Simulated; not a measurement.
# ReSe2 (P-1): relaxation of cell and atoms with PBE+D3(BJ)

Aim: the relaxation of cell and atoms of ReSe2 with PBE+D3(BJ).

All numbers are computed with an electronic-structure code; they aren't measurements. Logs are shortened: lines on timing, memory, paths and dates and some standing lists are left out, and cuts for length are marked.

## (1) The structure

The typed cell holds 12 atoms: a = 6.606 Å, b = 6.720 Å, c = 6.727 Å, α = 91.82°, β = 104.93°, γ = 118.93°.

## (2) Relaxation of cell and atoms, PBE+D3(BJ)

Input file input.yaml:

```yaml
crystal:
  lattice:
    - [6.6065, 0.0, 0.0]
    - [-3.2505440691, 5.881070261, 0.0]
    - [-1.7331874072, -1.2020717223, 6.3879812794]
  atoms:
    - { symbol: Re, position: [0.2526, 0.6973, 0.5057] }
    - { symbol: Re, position: [0.7474, 0.3027, 0.4943] }
    - { symbol: Re, position: [0.6962, 0.698, 0.5063] }
    - { symbol: Re, position: [0.3038, 0.302, 0.4937] }
    - { symbol: Se, position: [0.0107, 0.8779, 0.2911] }
    - { symbol: Se, position: [0.9893, 0.1221, 0.7089] }
    - { symbol: Se, position: [0.017, 0.638, 0.778] }
    - { symbol: Se, position: [0.983, 0.362, 0.222] }
    - { symbol: Se, position: [0.5125, 0.64, 0.7772] }
    - { symbol: Se, position: [0.4875, 0.36, 0.2228] }
    - { symbol: Se, position: [0.5107, 0.8779, 0.2911] }
    - { symbol: Se, position: [0.4893, 0.1221, 0.7089] }
hamiltonian:
  xc: pbe
  pseudopotentials: { kind: paw }
  dispersion: d3bj
kpoints:
  mp_grid: { grid: [5, 5, 4] }
scf:
  occupations: { method: fermi_dirac, width: 0.05 }
output:
  forces: true
  stress: true
relax:
  f_tol: 0.01
  max_steps: 40
  cell: { stress_tol: 0.05 }
```

Potentials or basis: built-in PAW.

The run is started by

```console
> dft run input.yaml --threads 4 --pin off --max-ram 11264MiB --backend cpu --events-out ev --progress --plain --runs-dir out
```

Output:

```text
Warning: RAYON_NUM_THREADS=4 ignored (pool sized by the plan → 4); use --threads N
Engine: dft, x86_64-unknown-linux-gnu
Pseudopotentials: kind: paw
Pseudopotential: Re, paw, valence charge 15, recommended cutoff 420 eV (normal), Re.paw
Pseudopotential: Se, paw, valence charge 16, recommended cutoff 420 eV (normal), Se.paw
Functional definition: PBE
  parameter kappa = 0.804
  parameter beta = 0.06672455060314922
  exchange = pbe_x(kappa = kappa, mu = beta*pi^2/3)
  correlation = pbe_c(beta = beta)
Crystal: 12 atoms, lattice volume = 248.194 Å³
Basis set: ecut = 420 eV, 4849 PW (Γ), exchange–correlation on 90×90×90 points (8 copies of the dense FFT grid, shifted against one another)
Bands: 113, of which v1, the nominal top of the filled ones, is band 94 counted from 1 (93 counted from 0)
Symmetry: 2 space group operations
Space group: P-1 (ITA 2), of the structure as read, at distance tolerance 6.3e-5 Å
k-points: 51 of 100
Non-local potential: Re, projectors of the file, l = 0: 3, l = 1: 2, l = 2: 2, l = 3: 1
Non-local potential: Se, projectors of the file, l = 0: 2, l = 1: 2, l = 2: 3, l = 3: 1
PAW form: soft (Blöchl's): semilocal exchange-correlation on the pseudo side does not see the compensation charge
PAW one-centre angular grid: Re, 590 points (default); XC on 64 Gauss nodes
PAW one-centre angular grid: Se, 590 points (default); XC on 64 Gauss nodes
Initial density: superposition of atomic densities (neutral atoms: chi_scale 0, normalization atom), corrected by the library's trained network
Initial wavefunctions: pseudopotential atomic-orbital guess
Functional: x = pbe(κ = 0.804, μ = 0.2195149727645171), c = pbe(β = 0.06672455060314922)
SCF iter   1: F=—  HF=-87233.504526 eV  |F-HF|=—  |Δ(HF+E_count)|=         —  Δρ=6.99e-3  dr2=6.50e-2  ethr=1.77e-3  ⟨swp⟩=6.0  Hψ=19831  notcnv=0  defer=32
preconditioner: auto → Resta (q_TF=auto, 2.605 Å⁻¹)  ε∞=6.2  [insulator: Δε(μ)=0.753 eV  Ē_g=8.976 eV  σ=0.050 eV  W_gap=1.00  n_scr=74 (ndim 8)  ℏωp=20.5 eV  f_vac=0.080  D(μ)=0.00/eV (n_scr^D=0)  ε∞_Penn≈6.2]
SCF iter   2: F=—  HF=-87233.509401 eV  |F-HF|=—  |Δ(HF+E_count)|=   4.87e-3  Δρ=3.87e-3  dr2=1.94e-2  ethr=3.46e-5  ⟨swp⟩=2.0  Hψ=7886  notcnv=0  defer=193
SCF iter   3: F=—  HF=-87233.514031 eV  |F-HF|=—  |Δ(HF+E_count)|=   4.63e-3  Δρ=1.82e-3  dr2=1.20e-2  ethr=1.03e-5  ⟨swp⟩=2.0  Hψ=6962  notcnv=0  defer=193
SCF iter   4: F=—  HF=-87233.513790 eV  |F-HF|=—  |Δ(HF+E_count)|=   2.41e-4  Δρ=6.22e-4  dr2=2.11e-3  ethr=6.36e-6  ⟨swp⟩=2.0  Hψ=6476  notcnv=0  defer=193
SCF iter   5: F=—  HF=-87233.513626 eV  |F-HF|=—  |Δ(HF+E_count)|=   1.64e-4  Δρ=2.27e-4  dr2=1.49e-4  ethr=1.12e-6  ⟨swp⟩=2.0  Hψ=6242  notcnv=0  defer=193
SCF iter   6: F=—  HF=-87233.513669 eV  |F-HF|=—  |Δ(HF+E_count)|=   4.29e-5  Δρ=7.12e-5  dr2=1.78e-5  ethr=7.92e-8  ⟨swp⟩=2.0  Hψ=6969  notcnv=0  defer=193
SCF iter   7: F=—  HF=-87233.513428 eV  |F-HF|=—  |Δ(HF+E_count)|=   2.41e-4  Δρ=2.99e-5  dr2=4.07e-6  ethr=9.48e-9  ⟨swp⟩=2.0  Hψ=10108  notcnv=0  defer=246
SCF iter   8: F=—  HF=-87233.513430 eV  |F-HF|=—  |Δ(HF+E_count)|=   2.27e-6  Δρ=8.54e-6  dr2=2.32e-7  ethr=2.17e-9  ⟨swp⟩=2.0  Hψ=10036  notcnv=0  defer=246
SCF iter   9: F=-87233.513431 eV  HF=-87233.513430 eV  |F-HF|=3.68e-8  |Δ(HF+E_count)|=   2.70e-7  Δρ=3.17e-6  dr2=2.62e-8  ethr=5.32e-11  ⟨swp⟩=4.0  Hψ=20077  notcnv=0
SCF 1 converged in 9 iterations: F = -87233.513431 eV  dr2 = 2.62e-8
relax step   1: F+E_penalty+E_count = -87233.51343053 eV  Δ(F+E_penalty+E_count) = +0.000e0 eV  max|allowed force component| = 2.730e0 eV/Å  Δτ_max = 0.0000 Å  P = +3.897 GPa  Ω = 248.194 Å³  (9 SCF iters, dr2 threshold 1.00e-7 eV, accepted)
Crystal: 12 atoms, lattice volume = 246.345 Å³
Basis set: ecut = 420 eV, 4813 PW (Γ), exchange–correlation on 90×90×90 points (8 copies of the dense FFT grid, shifted against one another)
Initial density: handed on by an earlier stage of this run
Initial wavefunctions: those handed on with the density
iter 1 solved again at ethr=2.60e-4 eV; its pass at ethr=3.10e-3 eV (dr2=4.89e-1 eV) is discarded
SCF iter   1: F=—  HF=-87234.708825 eV  |F-HF|=—  |Δ(HF+E_count)|=         —  Δρ=1.75e-2  dr2=4.95e-1  ethr=2.60e-4  ⟨swp⟩=2.3  Hψ=25849  notcnv=0
preconditioner: auto → Resta (q_TF=auto, 2.608 Å⁻¹)  ε∞=6.5  [insulator: Δε(μ)=0.930 eV  Ē_g=8.832 eV  σ=0.050 eV  W_gap=1.00  n_scr=74 (ndim 8)  ℏωp=20.6 eV  f_vac=0.071  D(μ)=0.00/eV (n_scr^D=0)  ε∞_Penn≈6.5]
SCF iter   2: F=—  HF=-87234.611593 eV  |F-HF|=—  |Δ(HF+E_count)|=   9.72e-2  Δρ=9.51e-3  dr2=1.42e-1  ethr=2.60e-4  ⟨swp⟩=2.1  Hψ=6735  notcnv=0
SCF iter   3: F=—  HF=-87234.605122 eV  |F-HF|=—  |Δ(HF+E_count)|=   6.47e-3  Δρ=5.58e-3  dr2=1.93e-1  ethr=7.53e-5  ⟨swp⟩=3.0  Hψ=10639  notcnv=0
SCF iter   4: F=—  HF=-87234.584880 eV  |F-HF|=—  |Δ(HF+E_count)|=   2.02e-2  Δρ=1.17e-3  dr2=3.25e-3  ethr=7.53e-5  ⟨swp⟩=2.0  Hψ=6973  notcnv=0
SCF iter   5: F=—  HF=-87234.585230 eV  |F-HF|=—  |Δ(HF+E_count)|=   3.50e-4  Δρ=6.02e-4  dr2=1.57e-3  ethr=1.73e-6  ⟨swp⟩=2.0  Hψ=7292  notcnv=0
SCF iter   6: F=—  HF=-87234.585117 eV  |F-HF|=—  |Δ(HF+E_count)|=   1.14e-4  Δρ=1.31e-4  dr2=8.03e-5  ethr=8.35e-7  ⟨swp⟩=2.0  Hψ=6271  notcnv=0
SCF iter   7: F=—  HF=-87234.584935 eV  |F-HF|=—  |Δ(HF+E_count)|=   1.81e-4  Δρ=6.43e-5  dr2=1.60e-5  ethr=4.27e-8  ⟨swp⟩=2.0  Hψ=9930  notcnv=0
SCF iter   8: F=—  HF=-87234.584946 eV  |F-HF|=—  |Δ(HF+E_count)|=   1.04e-5  Δρ=2.02e-5  dr2=1.70e-6  ethr=8.51e-9  ⟨swp⟩=2.0  Hψ=10133  notcnv=0
SCF iter   9: F=-87234.584946 eV  HF=-87234.584946 eV  |F-HF|=1.98e-7  |Δ(HF+E_count)|=   2.32e-7  Δρ=9.36e-6  dr2=3.83e-7  ethr=6.38e-10  ⟨swp⟩=4.0  Hψ=19633  notcnv=0
SCF 2 converged in 9 iterations: F = -87234.584946 eV  dr2 = 3.83e-7
[... 131 lines left out ...]
SCF iter   8: F=—  HF=-87234.729604 eV  |F-HF|=—  |Δ(HF+E_count)|=   7.21e-7  Δρ=5.04e-6  dr2=1.20e-7  ethr=4.78e-10  ⟨swp⟩=2.0  Hψ=9333  notcnv=0
SCF iter   9: F=—  HF=-87234.729604 eV  |F-HF|=—  |Δ(HF+E_count)|=   1.10e-7  Δρ=1.53e-6  dr2=8.66e-9  ethr=6.40e-11  ⟨swp⟩=2.0  Hψ=10357  notcnv=0
SCF iter  10: F=—  HF=-87234.729604 eV  |F-HF|=—  |Δ(HF+E_count)|=   5.76e-9  Δρ=8.38e-7  dr2=2.54e-9  ethr=4.61e-12  ⟨swp⟩=2.0  Hψ=10361  notcnv=0
SCF iter  11: F=—  HF=-87234.729604 eV  |F-HF|=—  |Δ(HF+E_count)|=   2.56e-9  Δρ=3.30e-7  dr2=4.45e-10  ethr=1.35e-12  ⟨swp⟩=2.0  Hψ=10358  notcnv=0
SCF iter  12: F=—  HF=-87234.729604 eV  |F-HF|=—  |Δ(HF+E_count)|=  4.66e-10  Δρ=1.89e-7  dr2=2.11e-10  ethr=1.00e-12  ⟨swp⟩=4.2  Hψ=20358  notcnv=0
SCF iter  13: F=-87234.729604 eV  HF=-87234.729604 eV  |F-HF|=0.00e0  |Δ(HF+E_count)|=    0.00e0  Δρ=5.65e-8  dr2=1.60e-11  ethr=1.00e-12  ⟨swp⟩=4.0  Hψ=19370  notcnv=0
SCF 11 converged in 13 iterations: F = -87234.729604 eV  dr2 = 1.60e-11
relax step  11: F+E_penalty+E_count = -87234.72960435 eV  Δ(F+E_penalty+E_count) = -3.181e-5 eV  max|allowed force component| = 1.079e-3 eV/Å  Δτ_max = 0.0034 Å  P = -0.000 GPa  Ω = 244.864 Å³  energy of the carried Pulay correction = +9.974e-4 eV  (13 SCF iters, accepted)
Basis set: ecut = 420 eV, 4785 PW (Γ), exchange–correlation on 90×96×90 points (8 copies of the dense FFT grid, shifted against one another)
Initial wavefunctions: pseudopotential atomic-orbital guess (no wavefunctions were taken with the density)
iter 1 solved again at ethr=9.51e-8 eV; its pass at ethr=3.10e-3 eV (dr2=1.79e-4 eV) is discarded
SCF iter   1: F=—  HF=-87234.717849 eV  |F-HF|=—  |Δ(HF+E_count)|=         —  Δρ=5.83e-4  dr2=2.41e-5  ethr=9.51e-8  ⟨swp⟩=3.3  Hψ=34663  notcnv=0
preconditioner: auto → Resta (q_TF=auto, 2.611 Å⁻¹)  ε∞=6.4  [insulator: Δε(μ)=1.001 eV  Ē_g=8.883 eV  σ=0.050 eV  W_gap=1.00  n_scr=74 (ndim 8)  ℏωp=20.7 eV  f_vac=0.070  D(μ)=0.00/eV (n_scr^D=0)  ε∞_Penn≈6.4]
SCF iter   2: F=—  HF=-87234.726195 eV  |F-HF|=—  |Δ(HF+E_count)|=   8.35e-3  Δρ=2.96e-4  dr2=5.89e-6  ethr=1.28e-8  ⟨swp⟩=2.0  Hψ=7695  notcnv=0
SCF iter   3: F=—  HF=-87234.728818 eV  |F-HF|=—  |Δ(HF+E_count)|=   2.62e-3  Δρ=3.88e-5  dr2=1.83e-6  ethr=3.13e-9  ⟨swp⟩=2.0  Hψ=7695  notcnv=0
SCF iter   4: F=—  HF=-87234.728855 eV  |F-HF|=—  |Δ(HF+E_count)|=   3.65e-5  Δρ=7.78e-6  dr2=1.00e-7  ethr=9.75e-10  ⟨swp⟩=2.0  Hψ=6774  notcnv=0
SCF iter   5: F=—  HF=-87234.728856 eV  |F-HF|=—  |Δ(HF+E_count)|=   1.39e-6  Δρ=2.71e-6  dr2=3.87e-8  ethr=5.32e-11  ⟨swp⟩=3.0  Hψ=10583  notcnv=0
SCF iter   6: F=—  HF=-87234.728856 eV  |F-HF|=—  |Δ(HF+E_count)|=   3.22e-8  Δρ=1.22e-6  dr2=8.86e-9  ethr=2.06e-11  ⟨swp⟩=2.0  Hψ=6091  notcnv=0
SCF iter   7: F=—  HF=-87234.728856 eV  |F-HF|=—  |Δ(HF+E_count)|=   2.95e-9  Δρ=6.00e-7  dr2=2.32e-9  ethr=4.71e-12  ⟨swp⟩=2.0  Hψ=7108  notcnv=0
SCF iter   8: F=-87234.728856 eV  HF=-87234.728856 eV  |F-HF|=8.73e-11  |Δ(HF+E_count)|=   2.17e-9  Δρ=2.08e-7  dr2=8.45e-11  ethr=1.00e-12  ⟨swp⟩=3.0  Hψ=20235  notcnv=0
SCF 12 converged in 8 iterations: F = -87234.728856 eV  dr2 = 8.45e-11
relax step  12: F+E_penalty+E_count = -87234.72885611 eV  Δ(F+E_penalty+E_count) = +7.482e-4 eV  max|allowed force component| = 1.244e-3 eV/Å  Δτ_max = 0.0000 Å  P = -0.001 GPa  Ω = 244.864 Å³  stress off target by 1.25e-2 GPa  SCF on the basis re-selected at this cell (its energy is not comparable with the rows above)  (8 SCF iters)
basis re-selected at this cell: Δ(F+E_penalty+E_count) = +7.482e-4 eV, ΔP = -0.001 GPa vs the last step (what re-selecting the basis moved, of the pressure what is left beyond the Pulay correction that the steps carried, after the strain that the cell walked since its last selection, with what the two solves' SCF thresholds leave and, on support functions, any second-order correction that the steps lacked; it is no measure of the basis error at this ecutwfc). The dense FFT grid was sized anew with the basis: this SCF ran on 45×48×45 points, the steps before it on 45×45×45, so part of this shift can come from that change (see relax.cell in the input reference). This SCF's stress stands 1.25e-2 GPa from its target on what of the cell is left free (relax.cell.stress_tol is 5.00e-2 GPa) and its largest allowed force component is 1.24e-3 eV/Å (relax.f_tol is 1.00e-2 eV/Å): within both
SCF converged after 8 iterations
Free energy (F): -87234.728856 eV
Harris-Foulkes:  -87234.728856 eV  (|F-HF|=8.73e-11)
Internal energy: -87234.728849 eV  (E = F + TS)
E sigma→0 (E₀):  -87234.728852 eV
Entropy (-TS):   -0.000007 eV (-0.001 meV/atom)
Fermi energy:    13.148611 eV
--- Per-component energies (eV) ---
  E_band       = -3509.256362
  E_kinetic    = 3115.701825
  E_local      = -24931.350598  (includes V_loc(G=0)·N_el)
  E_nonlocal   = -4561.691732
  E_hartree    = 11849.623718
  E_xc         = -2450.666204
  E_vxc        = -2003.878925  (∫ρ·V_xc dr)
  E_paw        = -49930.223960  (= ΣΔE_a)
  E_vpaw       = 1172.721792  (= ΣTr[D̂ρ^β])
  E_aug_tail   = -0.005115  (compensation charges beyond the density's cutoff)
  E_ewald      = -20320.831230
  E_disp       = -5.285554  (pairwise vdW)
  E_smearing   = -0.000007  (= −TS)
  E_closure    = 0.000000  (closes the sum)
  Σ components = -87234.728856   (vs F -87234.728856, Δ=0.00e0)
--- Forces (eV/Å), atoms counted from 1 ---
  atom   1  Re     0.00085801     0.00013099    -0.00124382
  atom   2  Re    -0.00085801    -0.00013099     0.00124382
  atom   3  Re     0.00010150    -0.00040418    -0.00069263
  atom   4  Re    -0.00010150     0.00040418     0.00069263
  atom   5  Se    -0.00009737    -0.00039957     0.00023984
  atom   6  Se     0.00009737     0.00039957    -0.00023984
  atom   7  Se    -0.00018984    -0.00096437    -0.00062556
  atom   8  Se     0.00018984     0.00096437     0.00062556
  atom   9  Se    -0.00040711     0.00087794     0.00017535
  atom  10  Se     0.00040711    -0.00087794    -0.00017535
  atom  11  Se     0.00022820    -0.00066909     0.00031519
  atom  12  Se    -0.00022820     0.00066909    -0.00031519
  max |Σ_I F_I| component: 0.00e0 eV/Å
--- Stress (GPa, compression-positive) ---
        0.000204      -0.001489      -0.002367
       -0.001489      -0.001623      -0.009755
       -0.002367      -0.009755      -0.002663
  P = ⅓ Tr σ = -0.0014 GPa (-0.014 kbar)
--- Relaxed structure (11 steps of the walk, 9 accepted, 1 SCFs on fresh bases) ---
  F+E_penalty+E_count = -87234.72885611 eV   max|allowed force component| = 1.244e-3 eV/Å   (the final SCF, on the basis selected at the relaxed cell)
  cell:  # Å, volume = 244.8636 Å³
    - [6.608574374901044, -0.06462741554444958, 0.05891418465344087]
    - [-3.30909568018536, 5.911349335003922, -0.2843135405265422]
    - [-1.6650069460008312, -1.46214048807548, 6.3517493122682795]
  atoms:
    - { symbol: Re, position: [0.25240303563925437, 0.684315483707023, 0.5095355794526697] }
    - { symbol: Re, position: [0.7475969643607456, 0.3156845162929769, 0.4904644205473302] }
    - { symbol: Re, position: [0.6977967927896949, 0.7096423400366804, 0.502821035786891] }
    - { symbol: Re, position: [0.30220320721030525, 0.2903576599633197, 0.4971789642131088] }
    - { symbol: Se, position: [0.0094296254543009, 0.843948039526867, 0.3014703788585654] }
    - { symbol: Se, position: [0.9905703745456992, 0.15605196047313286, 0.6985296211414341] }
    - { symbol: Se, position: [0.027259692618920972, 0.6874926433805668, 0.7671032442022664] }
    - { symbol: Se, position: [0.9727403073810789, 0.3125073566194332, 0.23289675579773342] }
    - { symbol: Se, position: [0.5320425092063273, 0.6477579194872507, 0.8006035852314244] }
    - { symbol: Se, position: [0.4679574907936726, 0.3522420805127492, 0.19939641476857559] }
    - { symbol: Se, position: [0.49189067237913964, 0.8697501027760867, 0.27338578723360235] }
    - { symbol: Se, position: [0.5081093276208605, 0.1302498972239135, 0.7266142127663973] }
```

It took 7.1 min on 4 threads of Intel Xeon at 2.50GHz (Skylake/Cascade Lake), shared host; peak memory 1.5 GiB.

Results:

- Free energy: -87234.7289 eV
- Relaxed volume: 20.41 Å³/atom
- Relaxed cell: a = 6.609 Å, b = 6.780 Å, c = 6.727 Å, α = 96.22°, β = 103.71°, γ = 119.79°
- Space group after relaxing (to 0.05 Å): P-1 (No. 2)
- Energy gained by relaxing: 101.3 meV/atom
- Ionic steps: 10
- Pressure after relaxing: 0.0 GPa
- Band gap on the k mesh: 1.00 eV

The path:
```
step  energy change (eV)  largest force (eV/Å)  volume (Å³)
   1              0.0000                2.9613       248.19
   2             -1.0715                0.9881       246.34
   3             -1.1913                0.2839       245.97
   4             -1.2071                0.1934       244.66
   5             -1.2136                0.0557       245.16
   6             -1.2153                0.0189       244.74
   7             -1.2157                0.0182       245.04
   8             -1.2161                0.0136       244.80
   9             -1.2162                0.0014       244.86
  10             -1.2154                0.0015       244.86
```

Final structure:
```xyz
12
Lattice="6.6086 -0.0646 0.0589 -3.3091 5.9113 -0.2843 -1.6650 -1.4621 6.3517" Properties=species:S:1:pos:R:3 pbc="T T T"
Re   -1.4448    3.2839    3.0568
Re    3.0793    1.1007    3.0696
Re    1.4260    3.4147    3.0331
Re    0.2085    0.9699    3.0932
Se   -3.2323    4.5475    1.6755
Se    4.8668   -0.1629    4.4509
Se   -3.3721    2.9406    4.6786
Se    5.0065    1.4439    1.4478
Se    0.0395    2.6241    4.9324
Se    1.5949    1.7604    1.1939
Se   -0.0826    4.7099    1.5182
Se    1.7171   -0.3253    4.6082
```

Caveat: odd divisions of the mesh miss points on the zone boundary, where band edges often lie, so the gap on the mesh can be too wide; the plane-wave basis is chosen anew once the cell has moved, so the energies of steps on either side of that aren't comparable; spin-orbit coupling is left out, which moves the levels of the heavy elements. As with any semilocal functional, this PBE gap is likely too small.
